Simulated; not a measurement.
# Mg (P6_3/mmc): relaxations under a series of pressures from a Python script

How does Mg (P6_3/mmc) give way under pressure? Aim: relaxations under a series of pressures, for Mg (P6_3/mmc), run from a script.

Computed with an electronic-structure code through its Python package. Level of theory: DFT PBEsol, plane waves, PAW.

**The experiment to reproduce.**

Magnesium, hexagonal close-packed (P6₃/mmc)

Q: What is the spacing of the hexagonal planes?
A: STEM fringes in the Mg layers of a Mg/Co multilayer give c/2 = 0.26 ± 0.01 nm, matching bulk Mg [3]. This agrees with the hexagonal close-packed structure but is too coarse to test a computed c.

Q: How stiff is it?
A: Nanoindentation of a diamond-polished polycrystal gives a Young modulus of 38 ± 2 GPa [2], below the usual 45 GPa or so.

Q: How well does it conduct?
A: At room temperature, a film on glass has a resistivity of 5.69 ± 0.06 μΩ cm, above the usual 4.4 μΩ cm or so, probably because of surface oxide or impurities [1]. Phonons and defects supply all of this, so a static, perfect crystal would show none.

Q: What do core-level spectra show?
A: XPS of an argon-sputtered film puts Mg 2p at 48.7 eV [6], a doubtful value about 1 eV below the usual one. In ball-milled Mg(B₃H₈)₂–MgH₂, a small, broad X-ray absorption peak near 1300 eV is assigned to metallic Mg at the surface [5].

Q: How does its deposition compare with sodium's?
A: In tetrahydrofuran, cyclic voltammetry places Mg deposition 0.57 V above that of Na [4], which is not a difference of standard potentials.

Sources

[1] "The highly tunable Mg-Ni-H switchable mirror system" (2005, arXiv:cond-mat/0503147)
[2] "Enhancing Magnesium Bioactivity for Biomedical Applications: Effects of Laser Texturing and Sandblasting on Surface Properties" (2024, doi:10.3390/ma17204978)
[3] "Investigation of the thermal stability of Mg/Co periodic multilayers for EUV applications" (2011, arXiv:1112.1292)
[4] "Magnesium-Sodium Hybrid Battery With High Voltage, Capacity and Cyclability" (2018, doi:10.3389/fchem.2018.00611)
[5] "Thermal Conversion of Unsolvated Mg(B3H8)2 to BH4– in the Presence of MgH2" (2021, doi:10.1021/acsaem.1c00159)
[6] "Destabilized Passivation Layer on Magnesium-Based Intermetallics as Potential Anode Active Materials for Magnesium Ion Batteries" (2019, doi:10.3389/fchem.2019.00007)

Compared below:

“Thermoelastic equation of state and melting of Mg metal at high pressure and high temperature”, 2019, arxiv:1909.00645 quotes, for a powder of Mg at 300 K: lattice constant a 3.209 ± 0.002 Å; lattice constant c 5.211 ± 0.003 Å.

How close the calculation comes is told below.

## (1) Starting point

It takes space group P6_3/mmc (No. 194, hexagonal). Conventional cell: a = 3.209 Å, b = 3.209 Å, c = 5.210 Å, α = 90.00°, β = 90.00°, γ = 120.00°. Mg (site symmetry -6m2) has 12 Mg at 3.20 to 3.21 Å in its first shell of neighbours.

The script holds or builds the structure itself.

## (2) The script

File compress_mg.py:

```python
'''Cell of Mg under pressure.'''

import logging
import sys

import dft as az
import numpy as np

logging.basicConfig(stream=sys.stdout, format='%(levelname)s %(message)s')
log = logging.getLogger('mg')
log.setLevel(logging.INFO)

def edges_and_angles(cell):
    cell = np.asarray(cell)
    a, b, c = np.linalg.norm(cell, axis=1)
    cosines = cell[1] @ cell[2] / (b * c), cell[0] @ cell[2] / (a * c), cell[0] @ cell[1] / (a * b)
    return (a, b, c, *np.degrees(np.arccos(cosines)))


def main() -> None:
    structure = (
        az.Lattice.from_parameters(3.2093, 3.2093, 5.2103, alpha=90, beta=90, gamma=120)
        .space_group(194)
        .atom('Mg', (1 / 3, 2 / 3, 0.25))
    )

    calculation = (
        structure.calculation()
        .functional(az.Functional.PBESOL)
        .kpoints(13, 13, 7)
        .basis(19 * az.Ha)
        .occupations('Fermi-Dirac', width=0.1)
    )

    # H = F + PV, with 1 GPa A^3 = 1/160.21766 eV
    rows = []
    for pressure in [0, 2, 4, 6, 8]:
        res = calculation.relax(cell=True, pressure=pressure, max_steps=100).run(threads=1)
        cell = res.lattice.cell_ang
        n_atoms = len(res.lattice.sites)
        volume = abs(np.linalg.det(cell)) / n_atoms
        enthalpy = res.report['free_energy_ev'] / n_atoms + pressure * volume / 160.21766
        rows.append((pressure, volume, enthalpy, *edges_and_angles(cell)))
        log.info(f'{pressure} GPa done: {volume:.4f} A^3/atom')

    log.info(' P (GPa)  V (A^3/atom)  H (eV/atom)     a       b       c')
    for row in rows:
        log.info('{:8.1f} {:12.4f} {:14.5f} {:7.4f} {:7.4f} {:7.4f}'.format(*row[:6]))
    p, v = np.array([row[0] for row in rows], float), np.array([row[1] for row in rows])
    print('mean bulk modulus between rows (GPa):', np.round(-np.diff(p) / np.diff(np.log(v)), 1))


if __name__ == '__main__':
    main()
```

## (3) The calls as engine input

The engine receives this input (first run):

```yaml
crystal:
  lattice:
    a: 3.2093
    b: 3.2093
    c: 5.2103
    alpha: 90.0
    beta: 90.0
    gamma: 120.0
  space_group: 194
  atoms:
    - { symbol: Mg, position: [0.3333333333333333, 0.6666666666666666, 0.25] }
basis:
  ecutwfc: 517.016338673772
kpoints:
  mp_grid:
    grid: [13, 13, 7]
hamiltonian:
  xc: pbesol
scf:
  occupations:
    method: fermi_dirac
    width: 0.1
relax:
  max_steps: 100
  cell:
    p_target: 0.0
```

## (4) Running it

Launch:

```sh
python compress_mg.py
```

The program printed:

```text
INFO 0 GPa done: 22.5439 A^3/atom
INFO 2 GPa done: 21.4761 A^3/atom
INFO 4 GPa done: 20.5957 A^3/atom
INFO 6 GPa done: 19.8819 A^3/atom
INFO 8 GPa done: 19.2680 A^3/atom
INFO  P (GPa)  V (A^3/atom)  H (eV/atom)     a       b       c
INFO      0.0      22.5439    -1912.05568  3.1815  3.1815  5.1437
INFO      2.0      21.4761    -1911.78114  3.1309  3.1309  5.0597
INFO      4.0      20.5957    -1911.51863  3.0870  3.0870  4.9911
INFO      6.0      19.8819    -1911.26604  3.0512  3.0512  4.9320
INFO      8.0      19.2680    -1911.02184  3.0193  3.0193  4.8813
mean bulk modulus between rows (GPa): [41.2 47.8 56.7 63.8]
```

Run time: 46 s. Hardware: 1 thread of Arm Neoverse V2, shared host; peak memory 0.44 GiB.

## (5) The engine's runs

The 5 runs, in the order started:

```
run  pressure asked (GPa)  energy from run 1 (meV/atom)  final volume (Å³/atom)  pressure (GPa)  SCF cycles in all  CPU time (s)
  1                     0                          0.00                   22.54            0.01                 15           8.1
  2                     2                          6.46                   21.48            2.00                 19           9.9
  3                     4                         22.85                   20.60            4.03                 17           7.9
  4                     6                         45.08                   19.88            6.00                 20           9.8
  5                     8                         71.75                   19.27            7.97                 20           9.9
```

Energies are free energies F = E - TS of the smeared occupations. 

## (6) The relaxation of run 1, step by step

Step by step:

| step | E - E(step 1) (eV/cell) | largest force component (eV/Å) | pressure (GPa) | volume (Å³) |
| --- | --- | --- | --- | --- |
| 1 | 0.0000 | 0.0000 | -1.04 | 46.47 |
| 2 | -0.0045 | 0.0000 | -0.22 | 45.38 |
| 3 | -0.0047 | 0.0000 | 0.01 | 45.09 |
| 4 | -0.0047 | 0.0000 | 0.01 | 45.09 |

Step 1 is the start. Step 4 repeats the geometry before it on a plane-wave basis chosen anew for that cell, so its energy need not be comparable with the rows above.

«Before» is this run's own start.

|  | before | after | change |
| --- | --- | --- | --- |
| a (Å) | 3.209 | 3.181 | -0.9 % |
| b (Å) | 3.209 | 3.181 | -0.9 % |
| c (Å) | 5.210 | 5.144 | -1.3 % |
| volume (Å³/atom) | 23.24 | 22.54 | -3.0 % |
| shortest distance (Å) | 3.197 | 3.160 | -1.1 % |
| space group (0.01 Å) | P6_3/mmc | P6_3/mmc | same |

Forces and stress were held to the start's 24 operations: a distortion of lower symmetry was not tested.

## (7) How the relaxation of run 5 went

Step by step:

```csv
step,energy from step 1 (eV/cell),largest force component (eV/Å),pressure (GPa),volume (Å³)
1,0.0000,0.0000,-1.04,46.47
2,0.0735,0.0000,5.51,40.10
3,0.1607,0.0000,8.71,38.11
4,0.1388,0.0000,7.97,38.54
5,0.1388,0.0000,7.97,38.54
```

Step 1 is the start. Step 5 repeats the geometry before it on a plane-wave basis chosen anew for that cell, so its energy need not be comparable with the rows above.

«Before» is this run's own start.

|  | before | after | change |
| --- | --- | --- | --- |
| a (Å) | 3.209 | 3.019 | -5.9 % |
| b (Å) | 3.209 | 3.019 | -5.9 % |
| c (Å) | 5.210 | 4.881 | -6.3 % |
| volume (Å³/atom) | 23.24 | 19.27 | -17.1 % |
| shortest distance (Å) | 3.197 | 2.999 | -6.2 % |
| space group (0.01 Å) | P6_3/mmc | P6_3/mmc | same |

Forces and stress were held to the start's 24 operations: a distortion of lower symmetry was not tested.

Under a set pressure the enthalpy E + pV is minimised, so E itself may rise.

## (8) Results

```
                                   quantity             value
bulk modulus between neighbouring pressures  41.2 to 63.8 GPa
                              runs compared                 5
                            range of energy    71.75 meV/atom
```

The crystal stiffens as it is compressed. The volume falls from 22.54 Å³ an atom at 0 GPa to 19.27 at 8 GPa, by 14.5 %. Between 0 and 2 GPa, -V dP/dV is about 41 GPa, a mean over that step. Against the measured lattice constant a of Mg, 3.209 Å (300 K; powder; quoted in “Thermoelastic equation of state and melting of Mg metal at high pressure and high temperature”, 2019, arxiv:1909.00645), the calculated 3.181 Å is off by -0.9 %. Against the measured lattice constant c of Mg, 5.211 Å (300 K; powder; quoted in “Thermoelastic equation of state and melting of Mg metal at high pressure and high temperature”, 2019, arxiv:1909.00645), the calculated 5.144 Å is off by -1.3 %. 2 values of this kind are on record (5.211 to 5.213 Å); this one was drawn at random, those with a stated uncertainty first. That is the cell relaxed with PBEsol, without thermal expansion or zero-point motion. In run 1, the volume shrank by 3.0 % over 2 moves, and the space group stayed P6_3/mmc. In run 5, over 3 moves the cell shrank by 17.1 % in volume under the 8 GPa asked, and the space group stayed P6_3/mmc. At a fixed pressure a relaxation lowers the enthalpy F + PV, while F alone can rise. Symmetry holds the cell in this phase, so another phase that may be stable under pressure is not reached.
